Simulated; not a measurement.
# MgO: a line through a two-coordinate scan

How does the energy of MgO (P6_3/mmc, No. 194; 4 atoms in the cell) vary with amplitude of mode 4 (288 cm⁻¹), at amplitude of mode 7 (405 cm⁻¹) = −0.143 Å?

Program: an electronic-structure code. Level of theory: DFT PBEsol, scalar-relativistic, plane waves, PAW. These are calculated values, not measurements.

6 further runs of the same task are left out: 6 set aside as unsound or not needed.

## Step 1: Starting point

It takes space group P6_3/mmc (No. 194, hexagonal). The conventional cell has a = 3.495 Å, b = 3.495 Å, c = 4.195 Å, α = 90.00°, β = 90.00°, γ = 120.00°. Mg (site symmetry -6m2) has 5 O at 2.02 to 2.10 Å as nearest neighbours. Around O (site symmetry -6m2) lie 5 Mg at 2.02 to 2.10 Å.

Structure file:

```xyz
4
Lattice="3.4948 0.0000 0.0000 -1.7474 3.0266 0.0000 0.0000 0.0000 4.1947" Properties=species:S:1:pos:R:3 pbc="T T T"
Mg    1.7474    1.0089    3.1460
Mg    0.0000    2.0177    1.0487
O     1.7474    1.0089    1.0487
O     0.0000    2.0177    3.1460
```

It goes back to an entry of the Materials Project, which need not be the stable form.

It is the result of an earlier relaxation at this level (volume 11.09 Å³/atom; gap on the mesh: 3.28 eV).

## Step 2: What is varied

The energy is mapped over two normal modes frozen in (zone-centre modes of the cell shown).

First coordinate, amplitude of mode 4 (288 cm⁻¹), largest displacement: 11 values from −0.122 Å. Second coordinate, amplitude of mode 7 (405 cm⁻¹), largest displacement: 11 values from −0.143 Å.

Nothing else is relaxed (the cell and all other modes fixed). Energies count from the relaxed high-symmetry cell. Points are written as (first, second).

The modes come from a phonon run on the reference cell, made beforehand.

Displacement patterns for an amplitude of 1 (Å):

```tsv
atom	x1	y1	z1	x2	y2	z2
Mg1	1.000	0.000	0.000	0.000	0.000	1.000
Mg2	-1.000	0.000	0.000	0.000	0.000	-1.000
O3	-0.736	0.000	0.000	0.000	0.000	0.105
O4	0.736	0.000	0.000	0.000	0.000	-0.105
```

## Step 3: Point (−0.122 Å, −0.143 Å)

input.yaml reads:

```yaml
crystal:
  lattice:
    - [3.4947663863, 0.0, 0.0]
    - [-1.7473831932, 3.0265564708, 0.0]
    - [0.0, 0.0, 4.1947132299]
  atoms:
    - { symbol: Mg, position: [0.6317573232, 0.3333333333, 0.7159094693] }
    - { symbol: Mg, position: [0.3682426768, 0.6666666667, 0.2840905307] }
    - { symbol: O, position: [0.6923700228, 0.3333333333, 0.2464241736] }
    - { symbol: O, position: [0.3076299772, 0.6666666667, 0.7535758264] }
basis:
  ecutwfc: 520.0
kpoints:
  mp_grid: { grid: [9, 9, 6] }
hamiltonian:
  xc: pbesol
  pseudopotentials: { kind: paw, paw: { folder: soft_1 } }
scf:
  occupations: { method: gaussian, width: 0.05 }
output:
  forces: true
  stress: true
  eigenvalues: true
```

Command:

```sh
$ dft run input.yaml --threads 1 --pin off --max-ram 2048MiB --backend cpu --events-out ev --progress --plain --runs-dir out
```

Output (excerpt; [...] marks lines left out):

```text
Warning: <dir> the record states the generating functional pbe (its physics header spells it `PBE`), which answers neither for hamiltonian.xc's functional nor for the pbesol family's — results may be inconsistent (PPs are generated against a specific XC)
[...]
Warning: RAYON_NUM_THREADS=1 ignored (pool sized by the plan → 1); use --threads N
[...]
Pseudopotentials: kind: paw
Pseudopotential: Mg, paw, valence charge 10, recommended cutoff 420 eV (normal), <dir>
Pseudopotential: O, paw, valence charge 6, recommended cutoff 420 eV (normal), <dir>
Functional definition: PBEsol
[...]
Crystal: 4 atoms, lattice volume = 44.368 Å³
Basis set: ecut = 520 eV, 1179 PW (Γ), exchange–correlation on 54×54×64 points (8 copies of the dense FFT grid, shifted against one another)
Bands: 20, of which v1, the nominal top of the filled ones, is band 16 counted from 1 (15 counted from 0)
Symmetry: 2 space group operations
Space group: P-1 (ITA 2), of the structure as read, at distance tolerance 3.5e-5 Å
k-points: 244 of 486
[...]
SCF iter   1: F=—  HF=-4951.357055 eV  |F-HF|=—  |Δ(HF+E_count)|=         —  Δρ=6.83e-2  dr2=1.61e0  ethr=3.10e-3  ⟨swp⟩=6.0  Hψ=25027  notcnv=0
[...]
SCF iter   8: F=-4951.031594 eV  HF=-4951.031594 eV  |F-HF|=6.09e-9  |Δ(HF+E_count)|=   5.26e-7  Δρ=3.51e-6  dr2=5.59e-9  ethr=3.13e-10  ⟨swp⟩=7.0  Hψ=24627  notcnv=0
[...]
SCF converged after 8 iterations
Free energy (F): -4951.031594 eV
[...]
E sigma→0 (E₀):  -4951.031594 eV
Fermi energy:    7.531708 eV
[...]
--- Forces (eV/Å), atoms counted from 1 ---
  atom   1  Mg     0.95008547    -0.15497299     2.21682962
  atom   2  Mg    -0.95008547     0.15497299    -2.21682962
  atom   3  O     -0.41954761    -0.03997410     0.11684910
  atom   4  O      0.41954761     0.03997410    -0.11684910
[...]
--- Stress (GPa, compression-positive) ---
       -0.110342      -1.457106       1.572198
       -1.457095       0.981776      -0.439264
        1.572195      -0.439262       5.512194
  P = ⅓ Tr σ = 2.1279 GPa (21.279 kbar)
--- Band table (eV; the first three rows and the last of 244) ---
  k-point 0: bands = ["-66.0154", "-65.9954", "-33.0196", "-32.9815", "-32.9613", "-32.9489", "-32.9332", "-32.9131", "-10.8977", "-9.4906", "2.3373", "4.1429", "4.2918", "4.9035", "5.3185", "5.9560", "9.1074", "15.1107", "17.6601", "17.7497"]
[...]
```

Run time: 4.7 s. Hardware: 1 thread of AMD EPYC 9R45 (Zen 5), shared host; peak memory 0.53 GiB.

On the map this point reads 462 meV.

## Step 4: Grid point (−0.098 Å, −0.143 Å)

input.yaml reads:

```yaml
crystal:
  lattice:
    - [3.4947663863, 0.0, 0.0]
    - [-1.7473831932, 3.0265564708, 0.0]
    - [0.0, 0.0, 4.1947132299]
  atoms:
    - { symbol: Mg, position: [0.6387391919, 0.3333333333, 0.7159094693] }
    - { symbol: Mg, position: [0.3612608081, 0.6666666667, 0.2840905307] }
    - { symbol: O, position: [0.6872293515, 0.3333333333, 0.2464241736] }
    - { symbol: O, position: [0.3127706485, 0.6666666667, 0.7535758264] }
basis:
  ecutwfc: 520.0
kpoints:
  mp_grid: { grid: [9, 9, 6] }
hamiltonian:
  xc: pbesol
  pseudopotentials: { kind: paw, paw: { folder: soft_1 } }
scf:
  occupations: { method: gaussian, width: 0.05 }
output:
  forces: true
  stress: true
  eigenvalues: true
```

Command:

```sh
$ dft run input.yaml --threads 1 --pin off --max-ram 2048MiB --backend cpu --events-out ev --progress --plain --runs-dir out
```

Output (excerpt; [...] marks lines left out):

```text
Warning: <dir> the record states the generating functional pbe (its physics header spells it `PBE`), which answers neither for hamiltonian.xc's functional nor for the pbesol family's — results may be inconsistent (PPs are generated against a specific XC)
[...]
Warning: RAYON_NUM_THREADS=1 ignored (pool sized by the plan → 1); use --threads N
[...]
[... 4 set-up lines as earlier in the session ...]
[...]
Crystal: 4 atoms, lattice volume = 44.368 Å³
Basis set: ecut = 520 eV, 1179 PW (Γ), exchange–correlation on 54×54×64 points (8 copies of the dense FFT grid, shifted against one another)
Bands: 20, of which v1, the nominal top of the filled ones, is band 16 counted from 1 (15 counted from 0)
[... 2 set-up lines as earlier in the session ...]
k-points: 244 of 486
[...]
SCF iter   1: F=—  HF=-4951.412706 eV  |F-HF|=—  |Δ(HF+E_count)|=         —  Δρ=6.83e-2  dr2=1.62e0  ethr=3.10e-3  ⟨swp⟩=6.0  Hψ=24968  notcnv=0
[...]
SCF iter   8: F=-4951.086935 eV  HF=-4951.086935 eV  |F-HF|=5.68e-9  |Δ(HF+E_count)|=   3.30e-7  Δρ=3.63e-6  dr2=5.89e-9  ethr=3.13e-10  ⟨swp⟩=6.4  Hψ=22412  notcnv=0
[...]
SCF converged after 8 iterations
Free energy (F): -4951.086935 eV
[...]
E sigma→0 (E₀):  -4951.086935 eV
Fermi energy:    7.528494 eV
[...]
--- Forces (eV/Å), atoms counted from 1 ---
  atom   1  Mg     0.76126511    -0.09953627     2.20814609
  atom   2  Mg    -0.76126511     0.09953627    -2.20814609
  atom   3  O     -0.33628040    -0.02547662     0.09859757
  atom   4  O      0.33628040     0.02547662    -0.09859757
[...]
--- Stress (GPa, compression-positive) ---
        0.201866      -1.183744       1.248595
       -1.183734       0.897177      -0.282522
        1.248593      -0.282520       5.212007
  P = ⅓ Tr σ = 2.1037 GPa (21.037 kbar)
--- Band table (eV; the first three rows and the last of 244) ---
  k-point 0: bands = ["-66.0011", "-65.9820", "-32.9989", "-32.9689", "-32.9518", "-32.9343", "-32.9219", "-32.8994", "-10.9050", "-9.5031", "2.3282", "4.1469", "4.2665", "4.9413", "5.2747", "5.9355", "9.1215", "15.1379", "17.7413", "17.8295"]
[...]
```

It took 4.9 s on 1 thread of AMD EPYC 9R45 (Zen 5), shared host; peak memory 0.53 GiB.

That is 407 meV from the zero.

## Step 5: The run at (−0.073 Å, −0.143 Å)

input.yaml reads:

```yaml
crystal:
  lattice:
    - [3.4947663863, 0.0, 0.0]
    - [-1.7473831932, 3.0265564708, 0.0]
    - [0.0, 0.0, 4.1947132299]
  atoms:
    - { symbol: Mg, position: [0.6457210606, 0.3333333333, 0.7159094693] }
    - { symbol: Mg, position: [0.3542789394, 0.6666666667, 0.2840905307] }
    - { symbol: O, position: [0.6820886803, 0.3333333333, 0.2464241736] }
    - { symbol: O, position: [0.3179113197, 0.6666666667, 0.7535758264] }
basis:
  ecutwfc: 520.0
kpoints:
  mp_grid: { grid: [9, 9, 6] }
hamiltonian:
  xc: pbesol
  pseudopotentials: { kind: paw, paw: { folder: soft_1 } }
scf:
  occupations: { method: gaussian, width: 0.05 }
output:
  forces: true
  stress: true
  eigenvalues: true
```

Command:

```sh
$ dft run input.yaml --threads 1 --pin off --max-ram 2048MiB --backend cpu --events-out ev --progress --plain --runs-dir out
```

Output (excerpt; [...] marks lines left out):

```text
Warning: <dir> the record states the generating functional pbe (its physics header spells it `PBE`), which answers neither for hamiltonian.xc's functional nor for the pbesol family's — results may be inconsistent (PPs are generated against a specific XC)
[...]
Warning: RAYON_NUM_THREADS=1 ignored (pool sized by the plan → 1); use --threads N
[...]
[... 4 set-up lines as earlier in the session ...]
[...]
Crystal: 4 atoms, lattice volume = 44.368 Å³
Basis set: ecut = 520 eV, 1179 PW (Γ), exchange–correlation on 54×54×64 points (8 copies of the dense FFT grid, shifted against one another)
Bands: 20, of which v1, the nominal top of the filled ones, is band 16 counted from 1 (15 counted from 0)
[... 2 set-up lines as earlier in the session ...]
k-points: 244 of 486
[...]
SCF iter   1: F=—  HF=-4951.456157 eV  |F-HF|=—  |Δ(HF+E_count)|=         —  Δρ=6.82e-2  dr2=1.62e0  ethr=3.10e-3  ⟨swp⟩=6.0  Hψ=24937  notcnv=0
[...]
SCF iter   8: F=-4951.130040 eV  HF=-4951.130040 eV  |F-HF|=5.67e-9  |Δ(HF+E_count)|=   3.31e-7  Δρ=3.69e-6  dr2=5.89e-9  ethr=3.13e-10  ⟨swp⟩=6.3  Hψ=21296  notcnv=0
[...]
SCF converged after 8 iterations
Free energy (F): -4951.130040 eV
[...]
E sigma→0 (E₀):  -4951.130040 eV
Fermi energy:    7.525999 eV
[...]
--- Forces (eV/Å), atoms counted from 1 ---
  atom   1  Mg     0.57160013    -0.05614193     2.20165518
  atom   2  Mg    -0.57160013     0.05614193    -2.20165518
  atom   3  O     -0.25255481    -0.01428298     0.08402877
  atom   4  O      0.25255481     0.01428298    -0.08402877
[...]
--- Stress (GPa, compression-positive) ---
        0.442156      -0.898364       0.930703
       -0.898357       0.831632      -0.159529
        0.930702      -0.159527       4.984234
  P = ⅓ Tr σ = 2.0860 GPa (20.860 kbar)
--- Band table (eV; the first three rows and the last of 244) ---
  k-point 0: bands = ["-65.9900", "-65.9715", "-32.9818", "-32.9589", "-32.9454", "-32.9227", "-32.9134", "-32.8886", "-10.9107", "-9.5129", "2.3211", "4.1534", "4.2435", "4.9802", "5.2311", "5.9195", "9.1325", "15.1596", "17.8088", "17.9163"]
[...]
```

It took 4.9 s on 1 thread of AMD EPYC 9R45 (Zen 5), shared host; peak memory 0.53 GiB.

Energy on the map's scale: 364 meV.

(Continued in part 2 of 2.)
